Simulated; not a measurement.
# Mo3W2: from a guess to a relaxed structure, part 4 of 4

Where does this trial cell of Mo3W2 go when cell and atoms are let free?

DFT PBE, scalar-relativistic, plane waves, PAW. The steps go on from the part before.

## 6. A further run, with the input changed

Input file input.yaml:

```yaml
crystal:
  lattice:
    - [1.4961927734, 0.8638273005, 10.5149336633]
    - [-1.4961927734, 0.8638273005, 10.5149336633]
    - [0.0, -1.727654601, 10.5149336633]
  atoms:
    - { symbol: Mo, position: [0.3994286922, 0.3994286922, 0.3994286922] }
    - { symbol: Mo, position: [0.0, 0.0, 0.0] }
    - { symbol: Mo, position: [0.6005713078, 0.6005713078, 0.6005713078] }
    - { symbol: W, position: [0.2003958537, 0.2003958537, 0.2003958537] }
    - { symbol: W, position: [0.7996041463, 0.7996041463, 0.7996041463] }
basis:
  ecutwfc: 420
kpoints:
  mp_grid: { grid: [12, 12, 12] }
hamiltonian:
  xc: pbe
scf:
  occupations: { method: gaussian, width: 0.1 }
  max_iter: 100
output:
  forces: true
  eigenvalues: true
  stress: true
relax:
  adjacent_minimum: "off"
  f_tol: 0.01
  max_steps: 80
  cell: { stress_tol: 0.05 }
  max_displacement: 2.0
```

Launch:

```sh
$ dft run input.yaml --threads 1 --pin off --max-ram 2560MiB --backend cpu --events-out ev --progress --plain --runs-dir out
```

What it wrote (excerpt; [...] marks lines left out):

```text
Warning: RAYON_NUM_THREADS=1 ignored (pool sized by the plan → 1); use --threads N
[...]
Pseudopotentials: kind: paw
Pseudopotential: Mo, paw, valence charge 14, recommended cutoff 420 eV (normal), Mo.paw
Pseudopotential: W, paw, valence charge 14, recommended cutoff 420 eV (normal), W.paw
Functional definition: PBE
[...]
Crystal: 5 atoms, lattice volume = 81.540 Å³
[...]
    - [4.43635157229393e-34, -1.7336869391698013, 10.477271554176738]
  atoms:
    - { symbol: Mo, position: [0.3992458707559082, 0.3992458707559082, 0.3992458707559082] }
    - { symbol: Mo, position: [-2.749618671761829e-21, -2.749618671761829e-21, -2.749618671761827e-21] }
    - { symbol: Mo, position: [0.6007541292440917, 0.6007541292440917, 0.6007541292440917] }
    - { symbol: W, position: [0.20050679335043942, 0.20050679335043942, 0.20050679335043942] }
    - { symbol: W, position: [0.7994932066495606, 0.7994932066495606, 0.7994932066495606] }
```

It took 96 s on 1 thread of Intel Xeon 6975P-C (Granite Rapids), shared host; peak memory 0.73 GiB.

## 7. A look at that input

The run converged and reported no error. That alone doesn't make the input a sound one.

The suspect setting: relax.max_displacement is 2.0. The risk: steps too long. No harm here: the energy lies within 1 meV an atom of the sound run's.

The way back: delete relax.max_displacement (the default then holds).

```
    run     ending  energy change  pressure (GPa)  gap (eV)  force (eV/Å)  cycles     time
 step 5  converged              0             0.0      0.00          0.00       -  1.9 min
altered  converged   0.0 meV/atom             0.0      0.00          0.00       -     96 s
```

Same state: the changed walk settings leaves the energy within 0.5 meV/atom.

## 8. Outcome

This closing draws on all 4 parts. Changes of volume or cell count from the first structure of part 1.

```
                              quantity                                                                        value
symmetry at the end (tolerance 0.05 Å)                                                   space group R-3m (No. 166)
                     conventional cell  a = 3.003 Å, b = 3.003 Å, c = 31.430 Å, α = 90.00°, β = 90.00°, γ = 120.00°
                                volume                                                                16.36 Å³/atom
              energy over the elements                                                                +0.39 eV/atom
                       gap on the mesh                                                                 none (metal)
```

**Reading.** The space group R-3m (No. 166) is kept, and the volume per atom shrinks by 7.7 % from the first guess. The formation energy is positive, so the separate elements lie lower. No finished test with a distortion of lower symmetry is shown, so the end may be a saddle point. Spin-orbit coupling is left out for W. Other magnetic orders were not searched.
